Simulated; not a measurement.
# BaTiO3 (P4mm): equation of state, part 3 of 4

Aim: the bulk modulus of BaTiO3 (P4mm) from energies at several volumes around the relaxed one, with shape and atoms relaxed at each.

DFT PBE, scalar-relativistic, plane waves, PAW. The steps go on from the part before.

**4. Volume × 0.960**

The COD entry's cell or inner coordinates are ideal or old and differ from later refinements, so a difference from it is no clean test against experiment.

input.yaml

```yaml
crystal:
  lattice:
    - [3.9335227753, 0.0, 0.0]
    - [0.0, 3.9335227753, 0.0]
    - [0.0, 0.0, 4.1703473652]
  atoms:
    - { symbol: Ba, position: [0.0, 0.0, -0.0132670824] }
    - { symbol: Ti, position: [0.5, 0.5, 0.470704455], spin: 0.05 }
    - { symbol: O, position: [0.5, 0.5, 0.0424992497] }
    - { symbol: O, position: [0.5, 0.0, 0.5215316888] }
    - { symbol: O, position: [0.0, 0.5, 0.5215316888] }
basis:
  ecutwfc: 300
  ecutrho_ratio: 4
kpoints:
  mp_grid: { grid: [4, 4, 4] }
hamiltonian:
  xc: pbe
scf:
  occupations: { method: gaussian, width: 0.05 }
output:
  forces: true
  stress: true
  eigenvalues: true
  populations: true
magnetization:
  spin_polarized: true
relax:
  f_tol: 0.01
  max_steps: 40
  cell: { stress_tol: 0.1, fix: [volume] }
```

Launch:

```console
$ dft run input.yaml --threads 1 --pin off --max-ram 2560MiB --backend cpu --events-out ev --progress --plain --runs-dir out
```

The log of the run:

```text
Warning: basis.ecutwfc = 300 eV is below the records' recommended 420 eV, and the density's cutoff is lower with it unless basis.ecutrho_ratio is high enough to keep the records' density cutoff: compare with a run at a higher cutoff
Warning: basis.ecutrho_ratio = 4 (ecutrho = 1200 eV) is below the records' recommended 1680 eV
Warning: RAYON_NUM_THREADS=1 ignored (pool sized by the plan → 1); use --threads N
Engine: dft, aarch64-unknown-linux-gnu
Pseudopotentials: kind: paw
Pseudopotential: Ba, paw, valence charge 10, recommended cutoff 420 eV (normal), Ba.paw
Pseudopotential: Ti, paw, valence charge 12, recommended cutoff 420 eV (normal), Ti.paw
Pseudopotential: O, paw, valence charge 6, recommended cutoff 420 eV (normal), O.paw
Functional definition: PBE
  parameter kappa = 0.804
  parameter beta = 0.06672455060314922
  exchange = pbe_x(kappa = kappa, mu = beta*pi^2/3)
  correlation = pbe_c(beta = beta)
Crystal: 5 atoms, lattice volume = 64.526 Å³
Basis set: ecut = 300 eV, 755 PW (Γ), exchange–correlation on 48×48×48 points (8 copies of the dense FFT grid, shifted against one another)
Bands: 26, of which v1, the nominal top of the filled ones, is band 20 counted from 1 (19 counted from 0)
Symmetry: 8 space group operations
Space group: P4mm (ITA 99), of the structure as read, at distance tolerance 4.0e-5 Å
Magnetic group: BNS 99.163 (UNI 823), of the structure as read, at distance tolerance 4.0e-5 Å
k-points: 18 of 64 (time reversal used)
Non-local potential: Ba, projectors of the file, l = 0: 3, l = 1: 2, l = 2: 2, l = 3: 2
Non-local potential: Ti, projectors of the file, l = 0: 3, l = 1: 2, l = 2: 3, l = 3: 1
Non-local potential: O, projectors of the file, l = 0: 2, l = 1: 2, l = 2: 1
PAW form: soft (Blöchl's): semilocal exchange-correlation on the pseudo side does not see the compensation charge
PAW one-centre angular grid: Ba, 194 points (default); XC on 64 Gauss nodes
PAW one-centre angular grid: Ti, 590 points (default); XC on 64 Gauss nodes
PAW one-centre angular grid: O, 110 points (default); XC on 64 Gauss nodes
Initial density: superposition of atomic densities (chi_scale 0.1, normalization cell, long waves kept (reshape's long-wave potential 0.00 eV rms))
Starting moments: Σ|m| = 0.05 μB on 1 of 5 sites
Initial wavefunctions: pseudopotential atomic-orbital guess
Functional: x = pbe(κ = 0.804, μ = 0.2195149727645171), c = pbe(β = 0.06672455060314922)
SCF iter   1: F=—  HF=-10158.961257 eV  |F-HF|=—  |Δ(HF+E_count)|=         —  Δρ=2.93e-2 (↑2.93e-2 ↓2.83e-2)  dr2=1.91e0  dr2_m=8.17e-4  M=0.000 μB ∫|m|=0.020 μB  β_m=0.30  ethr=3.10e-3  ⟨swp⟩=7.1  Hψ=4854  notcnv=0
Mixer restart at iter 1: flushing history
preconditioner: auto → Resta (q_TF=auto, 2.519 Å⁻¹)  ε∞=5.3  [insulator: Δε(μ)=2.354 eV  Ē_g=12.209 eV  σ=0.050 eV  W_gap=1.00  n_scr=18 (ndim 8)  ℏωp=25.3 eV  f_vac=0.000  D(μ)=0.00/eV (n_scr^D=0)  ε∞_Penn≈5.3]
spin=Collinear: Resta preconditioning applied to the charge; magnetization (m = ρ↑ − ρ↓) channel mixes plain (no charge-response kernel on spin).
SCF iter   2: F=—  HF=-10158.373396 eV  |F-HF|=—  |Δ(HF+E_count)|=   5.88e-1  Δρ=1.97e-2 (↑1.97e-2 ↓1.92e-2)  dr2=9.24e-1  dr2_m=4.24e-4  M=0.000 μB ∫|m|=0.017 μB  β_m=0.60  ethr=3.10e-3  ⟨swp⟩=2.0  Hψ=1373  notcnv=0  defer=63
SCF iter   3: F=—  HF=-10158.032036 eV  |F-HF|=—  |Δ(HF+E_count)|=   3.41e-1  Δρ=5.46e-3 (↑5.20e-3 ↓5.46e-3)  dr2=6.88e-2  dr2_m=2.40e-5  M=0.000 μB ∫|m|=0.008 μB  β_m=0.80  ethr=2.31e-3  ⟨swp⟩=2.5  Hψ=1834  notcnv=0  defer=67
SCF iter   4: F=—  HF=-10158.063297 eV  |F-HF|=—  |Δ(HF+E_count)|=         —  Δρ=3.30e-3 (↑3.30e-3 ↓3.13e-3)  dr2=2.22e-2  dr2_m=1.09e-5  M=0.000 μB ∫|m|=0.002 μB  β_m=0.80  ethr=1.72e-4  ⟨swp⟩=2.6  Hψ=1939  notcnv=0  defer=68
Mixer restart at iter 4: flushing history
SCF iter   5: F=—  HF=-10158.062826 eV  |F-HF|=—  |Δ(HF+E_count)|=   4.70e-4  Δρ=2.65e-3 (↑2.57e-3 ↓2.65e-3)  dr2=1.46e-2  dr2_m=1.44e-6  M=0.000 μB ∫|m|=0.001 μB  β_m=0.65  ethr=5.55e-5  ⟨swp⟩=2.1  Hψ=1758  notcnv=0  defer=68
SCF iter   6: F=—  HF=-10158.061148 eV  |F-HF|=—  |Δ(HF+E_count)|=   1.68e-3  Δρ=6.21e-4 (↑6.21e-4 ↓6.11e-4)  dr2=9.37e-4  dr2_m=1.06e-6  M=0.000 μB ∫|m|=0.001 μB  β_m=0.83  ethr=3.66e-5  ⟨swp⟩=2.0  Hψ=1604  notcnv=0  defer=68
SCF iter   7: F=—  HF=-10158.061711 eV  |F-HF|=—  |Δ(HF+E_count)|=   5.63e-4  Δρ=4.37e-4 (↑4.37e-4 ↓4.33e-4)  dr2=4.30e-4  dr2_m=1.04e-8  M=0.000 μB ∫|m|=0.000 μB  β_m=0.62  ethr=2.34e-6  ⟨swp⟩=2.0  Hψ=1512  notcnv=0  defer=68
SCF iter   8: F=—  HF=-10158.061659 eV  |F-HF|=—  |Δ(HF+E_count)|=   5.21e-5  Δρ=7.11e-5 (↑6.72e-5 ↓7.11e-5)  dr2=1.21e-5  dr2_m=7.72e-9  M=0.000 μB ∫|m|=0.000 μB  β_m=0.81  ethr=1.08e-6  ⟨swp⟩=2.0  Hψ=1408  notcnv=0  defer=68
SCF iter   9: F=—  HF=-10158.062250 eV  |F-HF|=—  |Δ(HF+E_count)|=   5.91e-4  Δρ=3.21e-5 (↑3.11e-5 ↓3.21e-5)  dr2=1.43e-6  dr2_m=3.59e-10  M=0.000 μB ∫|m|=0.000 μB  β_m=0.74  ethr=3.02e-8  ⟨swp⟩=2.0  Hψ=1669  notcnv=0  defer=68
SCF iter  10: F=—  HF=-10158.062250 eV  |F-HF|=—  |Δ(HF+E_count)|=   2.21e-7  Δρ=1.19e-5 (↑1.17e-5 ↓1.19e-5)  dr2=1.57e-7  dr2_m=3.02e-11  M=0.000 μB ∫|m|=0.000 μB  β_m=0.87  ethr=3.56e-9  ⟨swp⟩=2.0  Hψ=1480  notcnv=0  defer=68
SCF iter  11: F=—  HF=-10158.062250 eV  |F-HF|=—  |Δ(HF+E_count)|=   9.25e-8  Δρ=1.84e-6 (↑1.78e-6 ↓1.84e-6)  dr2=1.01e-8  dr2_m=1.18e-12  M=0.000 μB ∫|m|=0.000 μB  β_m=0.89  ethr=3.94e-10  ⟨swp⟩=2.5  Hψ=1530  notcnv=0  defer=68
SCF iter  12: F=-10158.062250 eV  HF=-10158.062250 eV  |F-HF|=2.47e-10  |Δ(HF+E_count)|=   2.49e-9  Δρ=4.57e-7 (↑4.57e-7 ↓4.54e-7)  dr2=7.79e-10  dr2_m=2.48e-14  M=0.000 μB ∫|m|=0.000 μB  ethr=2.52e-11  ⟨swp⟩=7.1  Hψ=3961  notcnv=0
WARN: the starting moments were not kept: the SCF closed with an absolute magnetisation of 1.3e-7 μB, where they sum to 0.05 μB in size (1 site). That is at most 0.1 of that sum. Measured as dr2_m measures the in/out step, that magnetisation stands 5.0e-15 eV from none, at or under the dr2_threshold of 1.0e-7 eV: it is no larger than a step whose dr2_m would equal this threshold. The system may hold no moment; this SCF shows only that its start led to no more than that. To try another start: raise the starting moments (crystal.atoms[].spin, magnetization.per_species, magnetization.initial_magnetization, or on a non-collinear deck that types none of these the spinor_matrix: blocks that start its atoms; where the total moment is fixed, keep their sum and leave initial_magnetization as it is; typed ones take the place of any that the run laid by itself, positive ones on a crystal's lanthanoids without a Hubbard term where scf.initial_density.shell_occupations: [] is typed) or, if the notice of its spin-set hold's release reads "site moments contracting" or "site moments show no strong build", lengthen the hold (scf.mixing.spin_hold: { on: { confirm: 4 } }). Each may lead to a state that holds a moment. A second SCF, from the converged charge density, with the starting moments and any scf.initial_density.shell_occupations laid on it anew, would have followed, and was not run: the deck does not ask for one (magnetization.retry_lost_moments is false, the default). To let it run, set magnetization.retry_lost_moments: true and run the deck again, where that key's refused combinations let it; where memory then withholds it, that run's warning says so.
SCF 1 converged in 12 iterations: F = -10158.062250 eV  dr2 = 7.79e-10
relax step   1: F+E_penalty+E_count = -10158.06225045 eV  Δ(F+E_penalty+E_count) = +0.000e0 eV  max|allowed force component| = 2.979e-1 eV/Å  Δτ_max = 0.0000 Å  P = +5.412 GPa  Ω = 64.526 Å³  fix = [volume]  reactions: volume +5.412 GPa  (12 SCF iters, dr2 threshold 1.00e-7 eV, accepted)
[... from here on, the SCF cycles and remarks between the steps are left out ...]
relax step   2: F+E_penalty+E_count = -10158.06302165 eV  Δ(F+E_penalty+E_count) = -7.712e-4 eV  max|allowed force component| = 2.553e-1 eV/Å  Δτ_max = 0.0147 Å  P = +5.088 GPa  Ω = 64.526 Å³  energy of the carried Pulay correction = -1.559e-15 eV  fix = [volume]  reactions: volume +5.088 GPa  (8 SCF iters, dr2 threshold 5.00e-7 eV, accepted)
relax step   3: F+E_penalty+E_count = -10158.06420073 eV  Δ(F+E_penalty+E_count) = -1.179e-3 eV  max|allowed force component| = 1.304e-1 eV/Å  Δτ_max = 0.0079 Å  P = +5.005 GPa  Ω = 64.526 Å³  energy of the carried Pulay correction = +6.237e-15 eV  fix = [volume]  reactions: volume +5.005 GPa  (7 SCF iters, dr2 threshold 5.00e-7 eV, accepted)
relax step   4: F+E_penalty+E_count = -10158.06457891 eV  Δ(F+E_penalty+E_count) = -3.782e-4 eV  max|allowed force component| = 3.804e-2 eV/Å  Δτ_max = 0.0036 Å  P = +4.818 GPa  Ω = 64.526 Å³  fix = [volume]  reactions: volume +4.818 GPa  (8 SCF iters, dr2 threshold 5.00e-7 eV, accepted)
relax step   5: F+E_penalty+E_count = -10158.06465813 eV  Δ(F+E_penalty+E_count) = -7.922e-5 eV  max|allowed force component| = 1.309e-2 eV/Å  Δτ_max = 0.0013 Å  P = +4.744 GPa  Ω = 64.526 Å³  energy of the carried Pulay correction = +1.559e-14 eV  fix = [volume]  reactions: volume +4.744 GPa  (8 SCF iters, dr2 threshold 9.05e-8 eV, accepted)
relax step   6: F+E_penalty+E_count = -10158.06469351 eV  Δ(F+E_penalty+E_count) = -3.538e-5 eV  max|allowed force component| = 1.602e-2 eV/Å  Δτ_max = 0.0034 Å  P = +4.674 GPa  Ω = 64.526 Å³  energy of the carried Pulay correction = +2.464e-13 eV  fix = [volume]  reactions: volume +4.674 GPa  (8 SCF iters, dr2 threshold 1.07e-8 eV, accepted)
relax step   7: F+E_penalty+E_count = -10158.06470626 eV  Δ(F+E_penalty+E_count) = -1.276e-5 eV  max|allowed force component| = 2.503e-4 eV/Å  Δτ_max = 0.0009 Å  P = +4.693 GPa  Ω = 64.526 Å³  energy of the carried Pulay correction = +2.245e-13 eV  fix = [volume]  reactions: volume +4.693 GPa  (7 SCF iters, dr2 threshold 1.60e-8 eV, accepted)
relax step   8: F+E_penalty+E_count = -10158.06889104 eV  Δ(F+E_penalty+E_count) = -4.185e-3 eV  max|allowed force component| = 6.061e-4 eV/Å  Δτ_max = 0.0000 Å  P = +4.750 GPa  Ω = 64.526 Å³  fix = [volume]  reactions: volume +4.750 GPa  stress off target by 8.92e-1 GPa on what of the cell is left free  SCF on the basis re-selected at this cell (its energy is not comparable with the rows above)  (9 SCF iters)
relax step   9: F+E_penalty+E_count = -10158.06817400 eV  Δ(F+E_penalty+E_count) = +7.170e-4 eV  max|allowed force component| = 5.571e-3 eV/Å  Δτ_max = 0.0043 Å  P = +4.425 GPa  Ω = 64.526 Å³  energy of the carried Pulay correction = -1.765e-3 eV  fix = [volume]  reactions: volume +4.425 GPa  (8 SCF iters, dr2 threshold 5.00e-7 eV, accepted)
relax step  10: F+E_penalty+E_count = -10158.05553387 eV  Δ(F+E_penalty+E_count) = +1.264e-2 eV  max|allowed force component| = 4.074e-3 eV/Å  Δτ_max = 0.0000 Å  P = +4.517 GPa  Ω = 64.526 Å³  fix = [volume]  reactions: volume +4.517 GPa  stress off target by 5.61e-1 GPa on what of the cell is left free  SCF on the basis re-selected at this cell (its energy is not comparable with the rows above)  (7 SCF iters)
relax step  11: F+E_penalty+E_count = -10158.05473948 eV  Δ(F+E_penalty+E_count) = +7.944e-4 eV  max|allowed force component| = 1.303e-3 eV/Å  Δτ_max = 0.0030 Å  P = +4.325 GPa  Ω = 64.526 Å³  energy of the carried Pulay correction = -1.219e-3 eV  fix = [volume]  reactions: volume +4.325 GPa  (7 SCF iters, dr2 threshold 5.00e-7 eV, accepted)
relax step  12: F+E_penalty+E_count = -10158.04884888 eV  Δ(F+E_penalty+E_count) = +5.891e-3 eV  max|allowed force component| = 1.738e-2 eV/Å  Δτ_max = 0.0000 Å  P = +4.349 GPa  Ω = 64.526 Å³  fix = [volume]  reactions: volume +4.349 GPa  stress off target by 2.96e-1 GPa on what of the cell is left free  SCF on the basis re-selected at this cell (its energy is not comparable with the rows above)  (9 SCF iters)
relax step  13: F+E_penalty+E_count = -10158.04864226 eV  Δ(F+E_penalty+E_count) = +2.066e-4 eV  max|allowed force component| = 1.895e-3 eV/Å  Δτ_max = 0.0020 Å  P = +4.331 GPa  Ω = 64.526 Å³  energy of the carried Pulay correction = -3.038e-4 eV  fix = [volume]  reactions: volume +4.331 GPa  (4 SCF iters, dr2 threshold 2.18e-7 eV, accepted)
relax step  14: F+E_penalty+E_count = -10158.04176613 eV  Δ(F+E_penalty+E_count) = +6.876e-3 eV  max|allowed force component| = 2.279e-3 eV/Å  Δτ_max = 0.0000 Å  P = +4.323 GPa  Ω = 64.526 Å³  fix = [volume]  reactions: volume +4.323 GPa  stress off target by 1.49e-1 GPa on what of the cell is left free  SCF on the basis re-selected at this cell (its energy is not comparable with the rows above)  (8 SCF iters)
relax step  15: F+E_penalty+E_count = -10158.04156294 eV  Δ(F+E_penalty+E_count) = +2.032e-4 eV  max|allowed force component| = 4.619e-4 eV/Å  Δτ_max = 0.0008 Å  P = +4.272 GPa  Ω = 64.526 Å³  energy of the carried Pulay correction = -2.329e-4 eV  fix = [volume]  reactions: volume +4.272 GPa  (7 SCF iters, dr2 threshold 5.59e-8 eV, accepted)
relax step  16: F+E_penalty+E_count = -10158.04449320 eV  Δ(F+E_penalty+E_count) = -2.930e-3 eV  max|allowed force component| = 1.401e-3 eV/Å  Δτ_max = 0.0000 Å  P = +4.266 GPa  Ω = 64.526 Å³  fix = [volume]  reactions: volume +4.266 GPa  stress off target by 9.47e-2 GPa on what of the cell is left free  SCF on the basis re-selected at this cell (its energy is not comparable with the rows above)  (9 SCF iters)
basis re-selected at this cell: Δ(F+E_penalty+E_count) = -2.930e-3 eV, ΔP = -0.006 GPa vs the last step (what re-selecting the basis moved, of the pressure what is left beyond the Pulay correction that the steps carried, after the strain that the cell walked since its last selection, with what the two solves' SCF thresholds leave and, on support functions, any second-order correction that the steps lacked; it is no measure of the basis error at this ecutwfc). This SCF's stress stands 9.47e-2 GPa from its target on what of the cell is left free (relax.cell.stress_tol is 1.00e-1 GPa) and its largest allowed force component is 1.40e-3 eV/Å (relax.f_tol is 1.00e-2 eV/Å): within both
SCF converged after 9 iterations
Magnetization: 0.0000 μB (20.0000 up, 20.0000 down)
Absolute magnetization: 0.0000 μB (∫|ρ↑−ρ↓|, with the PAW one-centre terms)
Spin contamination: 0.0000 ħ² per cell (⟨S²⟩ above its minimum at these occupations)
Per-site moments (μB) at R_I (Å): [(1.320150133459355e-12, 1.1416246735882705), (3.202094232780579e-11, 0.7443238783806571), (3.577673676121684e-11, 0.7443238783806571), (-9.090841182579443e-11, 0.8186790828830816), (-9.090845271816743e-11, 0.8186790828830816)]
Free energy (F): -10158.044493 eV
Harris-Foulkes:  -10158.044493 eV  (|F-HF|=1.82e-12)
Internal energy: -10158.044493 eV  (E = F + TS)
E sigma→0 (E₀):  -10158.044493 eV
Fermi energy:    11.358369 eV
--- Per-component energies (eV) ---
  E_band       = -143.881974
  E_kinetic    = 982.090516
  E_local      = -2130.136088  (includes V_loc(G=0)·N_el)
  E_nonlocal   = 195.640325
  E_hartree    = 833.591736
  E_xc         = -494.563342
  E_vxc        = -550.134691  (∫ρ·V_xc dr)
  E_paw        = -6742.940641  (= ΣΔE_a)
  E_vpaw       = -308.555497  (= ΣTr[D̂ρ^β])
  E_aug_tail   = 0.029977  (compensation charges beyond the density's cutoff)
  E_ewald      = -2801.756975
  E_smearing   = -0.000000  (= −TS)
  E_closure    = 0.000000  (closes the sum)
  Σ components = -10158.044493   (vs F -10158.044493, Δ=0.00e0)
--- Forces (eV/Å), atoms counted from 1 ---
  atom   1  Ba     0.00000000     0.00000000     0.00004981
  atom   2  Ti    -0.00000000    -0.00000000     0.00138014
  atom   3  O     -0.00000000     0.00000000    -0.00070740
  atom   4  O      0.00000000    -0.00000000    -0.00041232
  atom   5  O     -0.00000000     0.00000000    -0.00041232
  max |Σ_I F_I| component: 1.02e-4 eV/Å
--- Stress (GPa, compression-positive) ---
        4.313573       0.000000      -0.000000
        0.000000       4.313573      -0.000000
       -0.000000      -0.000000       4.171482
  P = ⅓ Tr σ = 4.2662 GPa (42.662 kbar)
--- Band table (eV; the first three rows and the last of 36) ---
  k-point 0 ↑: bands = ["-46.1240", "-22.4604", "-22.3350", "-22.3350", "-14.4928", "-6.6914", "-6.1080", "-5.9712", "0.2811", "0.3562", "0.3562", "7.8907", "7.9939", "7.9939", "8.6984", "8.6984", "9.0555", "9.6253", "9.9034", "9.9034", "12.2948", "12.9138", "12.9138", "14.6240", "14.8372", "15.1187"]
[... 3 lines left out ...]
--- Relaxed structure (11 steps of the walk, 11 accepted, 5 SCFs on fresh bases) ---
  F+E_penalty+E_count = -10158.04449320 eV   max|allowed force component| = 1.401e-3 eV/Å   (the final SCF, on the basis selected at the relaxed cell)
  cell:  # Å, volume = 64.5261 Å³
    - [3.950150129860155, -7.743919359478744e-33, -5.05518116810173e-18]
    - [-7.743919359478744e-33, 3.950150129860155, -1.9347993643575706e-32]
    - [-5.3595371551887975e-18, -2.0512873300253973e-32, 4.1353127959803535]
  atoms:
    - { symbol: Ba, position: [6.280193459815394e-19, 5.275651454487834e-34, -0.010218245568824925] }
    - { symbol: Ti, position: [0.5, 0.5, 0.47381498846378367] }
    - { symbol: O, position: [0.5, 0.5, 0.03747036053116425] }
    - { symbol: O, position: [0.5, -4.516741036440852e-34, 0.5209664482369387] }
    - { symbol: O, position: [-1.1643194713023128e-19, 0.5, 0.5209664482369387] }
--- Löwdin populations: 5 sites ---
  site symbol       q [e]    m [muB]
     0     Ba      8.2227     0.0000
     1     Ti     10.8095     0.0000
     2      O      6.8516     0.0000
     3      O      6.8895    -0.0000
     4      O      6.8895    -0.0000
  spilling = 0.008430 (of n_electrons = 40.000000)
```

Run time: 2.1 min. Hardware: 1 thread of Arm Neoverse N1, shared host; peak memory 0.35 GiB.

The steps of the relaxation:

| step | energy from step 1 (meV/atom) | largest force component (eV/Å) | pressure (GPa) | volume (Å³/atom) |
| --- | --- | --- | --- | --- |
| 1 | 0.0 | 0.298 | 5.41 | 12.905 |
| 2 | -0.2 | 0.255 | 5.09 | 12.905 |
| 3 | -0.4 | 0.130 | 5.00 | 12.905 |
| 4 | -0.5 | 0.038 | 4.82 | 12.905 |
| 5 | -0.5 | 0.013 | 4.74 | 12.905 |
| 6 | -0.5 | 0.016 | 4.67 | 12.905 |
| 7 | -0.5 | 0.000 | 4.69 | 12.905 |
| 8 | -1.3 | 0.001 | 4.75 | 12.905 |
| 9 | -1.2 | 0.006 | 4.43 | 12.905 |
| 10 | 1.3 | 0.004 | 4.52 | 12.905 |
| 11 | 1.5 | 0.001 | 4.32 | 12.905 |
| 12 | 2.7 | 0.017 | 4.35 | 12.905 |
| 13 | 2.7 | 0.002 | 4.33 | 12.905 |
| 14 | 4.1 | 0.002 | 4.32 | 12.905 |
| 15 | 4.1 | 0.000 | 4.27 | 12.905 |
| 16 | 3.6 | 0.001 | 4.27 | 12.905 |

Step 1 is the start. Steps 8, 10, 12, 14 repeat a cell on a basis chosen anew, so the energy can jump there without a move. Step 16 repeats the geometry before it on a plane-wave basis chosen anew for the final cell, which shifts the energy by -0.6 meV/atom. The run keeps the 8 symmetry operations that it found, so it can't reach a distortion that breaks them.

This gives: volume 12.905 Å³/atom, pressure 4.27 GPa, gap on the mesh 1.87 eV, no moment left.

(Continued in part 4 of 4.)
